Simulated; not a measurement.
**GaP: rattled cells**

Aim: for GaP, compute energies and forces of randomly disturbed cells.

Computed with an electronic-structure code (DFT PBE, scalar-relativistic, plane waves, PAW, unless a step's input says otherwise).

## (1) The structure to begin with

The structure is cubic, space group F-43m (No. 216). Conventional cell: a = 5.450 Å, b = 5.450 Å, c = 5.450 Å, α = 90.00°, β = 90.00°, γ = 90.00°. Ga (site symmetry -43m) is surrounded by 4 P at 2.36 Å. P (site symmetry -43m) has 4 Ga at 2.36 Å in its first shell of neighbours.

Coordinates:

```
Ga P
1.0
     5.45050    0.00000    0.00000
     0.00000   -5.45050    0.00000
     0.00000    0.00000   -5.45050
Ga P
4 4
Cartesian
  0.0000 -2.7252 -2.7252
  2.7252 0.0000 -2.7252
  2.7252 -2.7252 0.0000
  0.0000 0.0000 0.0000
  4.0879 -4.0879 -4.0879
  1.3626 -1.3626 -4.0879
  1.3626 -4.0879 -1.3626
  4.0879 -1.3626 -1.3626
```

No relaxation comes first: the listed cell is the starting point.

## (2) Zero of energy

Reference values: F = -18158.2008 eV; pressure 2.51 GPa; largest force 0.000 eV/Å; gap on the mesh 1.59 eV. It was computed beforehand with the settings of the runs below.

## (3) Setting up rattled cells

All atoms are moved at random with no net shift, in some cells together with a random strain.

## (4) At rms move = 0.095 Å

Contents of input.yaml:

```yaml
crystal:
  lattice:
    - [5.4131545719, -0.0212286241, 0.1687340714]
    - [0.0212286241, -5.5339047417, -0.0378100487]
    - [-0.1687340714, -0.0378100487, -5.4305506857]
  atoms:
    - { symbol: Ga, position: [-0.0095938474, 0.4983991551, 0.5026202115] }
    - { symbol: Ga, position: [0.5056622117, 0.0094841588, 0.5175537729] }
    - { symbol: Ga, position: [0.4896609939, 0.4867707846, 0.0220382177] }
    - { symbol: Ga, position: [-0.0077817512, -0.0065977003, -0.0218184531] }
    - { symbol: P, position: [0.7526594826, 0.7509415971, 0.7406867414] }
    - { symbol: P, position: [0.2545202475, 0.2541840064, 0.7386450753] }
    - { symbol: P, position: [0.2607005315, 0.7460396516, 0.2484090441] }
    - { symbol: P, position: [0.7541721314, 0.2607783467, 0.2518653902] }
basis:
  ecutwfc: 420
kpoints:
  mp_grid: { grid: [6, 6, 6] }
hamiltonian:
  xc: pbe
scf:
  occupations: { method: gaussian, width: 0.05 }
output:
  forces: true
  stress: true
  eigenvalues: true
```

Command:

```console
> dft run input.yaml --threads 2 --pin off --max-ram 5120MiB --backend cpu --events-out ev --progress --plain --runs-dir out
```

The log of the run, shortened:

```text
Warning: RAYON_NUM_THREADS=2 ignored (pool sized by the plan → 2); use --threads N
[...]
Pseudopotentials: kind: paw
Pseudopotential: Ga, paw, valence charge 13, recommended cutoff 420 eV (normal), Ga.paw
Pseudopotential: P, paw, valence charge 5, recommended cutoff 420 eV (normal), P.paw
Functional definition: PBE
[...]
Crystal: 8 atoms, lattice volume = 162.509 Å³
Basis set: ecut = 420 eV, 3159 PW (Γ), exchange–correlation on 80×80×80 points (8 copies of the dense FFT grid, shifted against one another)
Bands: 44, of which v1, the nominal top of the filled ones, is band 36 counted from 1 (35 counted from 0)
Symmetry: 1 space group operations
Space group: P1 (ITA 1), of the structure as read, at distance tolerance 5.5e-5 Å
k-points: 112 of 216 (time reversal used)
[...]
SCF iter   1: F=—  HF=-18157.518630 eV  |F-HF|=—  |Δ(HF+E_count)|=         —  Δρ=1.34e-3  dr2=4.16e-3  ethr=1.77e-3  ⟨swp⟩=9.1  Hψ=24631  notcnv=0
[...]
SCF iter   8: F=-18157.511304 eV  HF=-18157.511304 eV  |F-HF|=7.91e-9  |Δ(HF+E_count)|=   1.79e-8  Δρ=2.28e-6  dr2=5.50e-9  ethr=7.14e-11  ⟨swp⟩=4.4  Hψ=17449  notcnv=0
[...]
SCF converged after 8 iterations
Free energy (F): -18157.511304 eV
[...]
E sigma→0 (E₀):  -18157.511304 eV
Fermi energy:    7.730651 eV
[...]
--- Forces (eV/Å), atoms counted from 1 ---
  atom   1  Ga     0.75700936    -1.12010037     0.43499570
  atom   2  Ga    -0.26524727    -0.13542830     1.46592808
  atom   3  Ga    -0.08237952    -1.06088274     1.24817406
  atom   4  Ga     0.95102396    -0.76768509    -1.06272172
  atom   5  P     -0.57472828     1.32592286    -0.71281348
  atom   6  P     -0.31444855     0.40436726    -0.96106257
  atom   7  P     -0.80273563    -0.59677499    -0.45581188
  atom   8  P      0.33149432     1.95059625     0.04329914
[...]
--- Stress (GPa, compression-positive) ---
        4.715897       2.197868      -6.533182
        2.197868       2.767857      -0.004284
       -6.533182      -0.004284       3.853990
  P = ⅓ Tr σ = 3.7792 GPa (37.792 kbar)
--- Band table (eV; the first three rows and the last of 112) ---
[...]
```

Wall time 56 s (2 threads of Arm Neoverse V1, shared host); peak memory 0.77 GiB.

## (5) At rms move = 0.110 Å

Contents of input.yaml:

```yaml
crystal:
  lattice:
    - [5.5918863266, 0.1892110405, -0.0728403749]
    - [-0.1892110405, -5.5718038785, 0.1994842599]
    - [0.0728403749, 0.1994842599, -5.6393374094]
  atoms:
    - { symbol: Ga, position: [0.0023151593, 0.5175753177, 0.4958472711] }
    - { symbol: Ga, position: [0.4973817225, 0.0190965825, 0.5053004326] }
    - { symbol: Ga, position: [0.4976253287, 0.5112485499, -0.0058700003] }
    - { symbol: Ga, position: [0.0212695841, -0.001605299, -0.0085982586] }
    - { symbol: P, position: [0.7644139154, 0.7426732475, 0.7491345195] }
    - { symbol: P, position: [0.2460677255, 0.2288286701, 0.7568602173] }
    - { symbol: P, position: [0.2410479628, 0.7542746734, 0.2484676094] }
    - { symbol: P, position: [0.7298786017, 0.2279082578, 0.2588582091] }
basis:
  ecutwfc: 420
kpoints:
  mp_grid: { grid: [6, 6, 6] }
hamiltonian:
  xc: pbe
scf:
  occupations: { method: gaussian, width: 0.05 }
output:
  forces: true
  stress: true
  eigenvalues: true
```

Command:

```console
> dft run input.yaml --threads 2 --pin off --max-ram 5120MiB --backend cpu --events-out ev --progress --plain --runs-dir out
```

The log of the run, shortened:

```text
Warning: RAYON_NUM_THREADS=2 ignored (pool sized by the plan → 2); use --threads N
[...]
[... 4 set-up lines as earlier in the session ...]
[...]
Crystal: 8 atoms, lattice volume = 175.256 Å³
Basis set: ecut = 420 eV, 3449 PW (Γ), exchange–correlation on 80×80×80 points (8 copies of the dense FFT grid, shifted against one another)
Bands: 44, of which v1, the nominal top of the filled ones, is band 36 counted from 1 (35 counted from 0)
[... 1 set-up line as earlier in the session ...]
Space group: P1 (ITA 1), of the structure as read, at distance tolerance 5.6e-5 Å
k-points: 112 of 216 (time reversal used)
[...]
SCF iter   8: F=-18157.084216 eV  HF=-18157.084216 eV  |F-HF|=1.46e-8  |Δ(HF+E_count)|=   2.74e-8  Δρ=2.28e-6  dr2=9.20e-9  ethr=1.02e-10  ⟨swp⟩=4.5  Hψ=17292  notcnv=0
[...]
SCF converged after 8 iterations
Free energy (F): -18157.084216 eV
[...]
E sigma→0 (E₀):  -18157.084216 eV
Fermi energy:    6.697721 eV
[...]
--- Forces (eV/Å), atoms counted from 1 ---
  atom   1  Ga    -0.35723659     1.54235687     0.22864097
  atom   2  Ga    -0.10450195     1.62923747    -0.47423479
  atom   3  Ga     0.16517571     0.65292798    -0.46425053
  atom   4  Ga    -1.36808967     0.66667188    -1.48212688
  atom   5  P     -0.94479326    -0.62591466    -0.08450194
  atom   6  P      0.34928181    -2.06810991     0.71575276
  atom   7  P      0.64557506    -0.15785445     0.21470602
  atom   8  P      1.61458141    -1.63933818     1.34602731
[...]
--- Stress (GPa, compression-positive) ---
       -1.123810      -4.435436       4.027386
       -4.435436      -0.674141       2.035126
        4.027386       2.035126      -0.918294
  P = ⅓ Tr σ = -0.9054 GPa (-9.054 kbar)
--- Band table (eV; the first three rows and the last of 112) ---
[...]
```

Run time: 61 s. Hardware: 2 threads of Arm Neoverse V1, shared host; peak memory 0.81 GiB.

## (6) rms move = 0.097 Å

Contents of input.yaml:

```yaml
crystal:
  lattice:
    - [5.1637542546, 0.1317858243, -0.0273190717]
    - [-0.1317858243, -5.3758649256, 0.0432079847]
    - [0.0273190717, 0.0432079847, -5.6222854835]
  atoms:
    - { symbol: Ga, position: [0.0009494805, 0.5167815246, 0.4965161532] }
    - { symbol: Ga, position: [0.4892406487, 0.0087721743, 0.499607403] }
    - { symbol: Ga, position: [0.5031937099, 0.5078783842, -0.0033228676] }
    - { symbol: Ga, position: [0.0029340169, -0.0139649231, -0.0011209297] }
    - { symbol: P, position: [0.7475014259, 0.7443290818, 0.758517247] }
    - { symbol: P, position: [0.2431611471, 0.246105855, 0.7551994224] }
    - { symbol: P, position: [0.2325457741, 0.7392033748, 0.2564238847] }
    - { symbol: P, position: [0.7804737969, 0.2508945285, 0.238179687] }
basis:
  ecutwfc: 420
kpoints:
  mp_grid: { grid: [6, 6, 6] }
hamiltonian:
  xc: pbe
scf:
  occupations: { method: gaussian, width: 0.05 }
output:
  forces: true
  stress: true
  eigenvalues: true
```

Command:

```console
> dft run input.yaml --threads 2 --pin off --max-ram 5120MiB --backend cpu --events-out ev --progress --plain --runs-dir out
```

The log of the run, shortened:

```text
[...]
SCF converged after 7 iterations
Free energy (F): -18157.198432 eV
[...]
E sigma→0 (E₀):  -18157.198432 eV
Fermi energy:    8.239253 eV
[...]
--- Forces (eV/Å), atoms counted from 1 ---
  atom   1  Ga    -0.83370669     1.77015164    -1.87179880
  atom   2  Ga     0.87655610     0.04176036     0.19514542
  atom   3  Ga    -0.38588994     1.24782380    -1.21795702
  atom   4  Ga     0.30326183    -0.13871598    -0.36627903
  atom   5  P     -0.25671878    -0.85033419     1.64351679
  atom   6  P      0.12813830    -0.63754280     0.60016978
  atom   7  P      2.01250245    -1.43041345     1.44545841
  atom   8  P     -1.84414181    -0.00273072    -0.42826194
[...]
--- Stress (GPa, compression-positive) ---
        9.719372      -6.410929       3.071361
       -6.410929       8.190324       0.487862
        3.071361       0.487862       4.290598
  P = ⅓ Tr σ = 7.4001 GPa (74.001 kbar)
--- Band table (eV; the first three rows and the last of 112) ---
[...]
```

Run time: 48 s. Hardware: 2 threads of Arm Neoverse V1, shared host; peak memory 0.75 GiB.

## (7) rms move = 0.088 Å

Contents of input.yaml:

```yaml
crystal:
  lattice:
    - [5.781251151, 0.06836369, -0.1587706154]
    - [-0.06836369, -5.6034816901, -0.1799156658]
    - [0.1587706154, -0.1799156658, -5.4846305468]
  atoms:
    - { symbol: Ga, position: [0.0088031795, 0.5066615612, 0.490111919] }
    - { symbol: Ga, position: [0.5100564552, -0.0031815803, 0.4936267766] }
    - { symbol: Ga, position: [0.4849106256, 0.4949407114, -0.0152794155] }
    - { symbol: Ga, position: [-0.0123322724, 0.0006527628, 0.013745434] }
    - { symbol: P, position: [0.7510906087, 0.7328783136, 0.7594119479] }
    - { symbol: P, position: [0.2454440144, 0.2494051971, 0.7580974909] }
    - { symbol: P, position: [0.2464338393, 0.7579852776, 0.2484563212] }
    - { symbol: P, position: [0.7655935498, 0.2606577565, 0.2518295258] }
basis:
  ecutwfc: 420
kpoints:
  mp_grid: { grid: [6, 6, 6] }
hamiltonian:
  xc: pbe
scf:
  occupations: { method: gaussian, width: 0.05 }
output:
  forces: true
  stress: true
  eigenvalues: true
```

Command:

```console
> dft run input.yaml --threads 2 --pin off --max-ram 5120MiB --backend cpu --events-out ev --progress --plain --runs-dir out
```

The log of the run, shortened:

```text
[...]
SCF converged after 7 iterations
Free energy (F): -18157.483457 eV
[...]
E sigma→0 (E₀):  -18157.483457 eV
Fermi energy:    6.567387 eV
[...]
--- Forces (eV/Å), atoms counted from 1 ---
  atom   1  Ga    -0.47946003     0.65497030    -1.05468557
  atom   2  Ga    -0.25129585     0.07026779    -0.65567288
  atom   3  Ga    -0.15799356     0.30976435    -1.00046634
  atom   4  Ga    -0.00282890     0.33625933     0.30050686
  atom   5  P      0.45921559    -1.10471361     0.78858788
  atom   6  P      0.22949392     0.21345556     0.87055273
  atom   7  P      0.96256758    -0.34755174     0.52668665
  atom   8  P     -0.75969534    -0.13248138     0.22454833
[...]
--- Stress (GPa, compression-positive) ---
       -4.964326      -2.672151       4.150433
       -2.672150      -2.606563      -4.479680
        4.150433      -4.479680      -1.487681
  P = ⅓ Tr σ = -3.0195 GPa (-30.195 kbar)
--- Band table (eV; the first three rows and the last of 112) ---
[...]
```

It took 54 s on 2 threads of Arm Neoverse V1, shared host; peak memory 0.81 GiB.

(Part 1 of 2 ends here.)
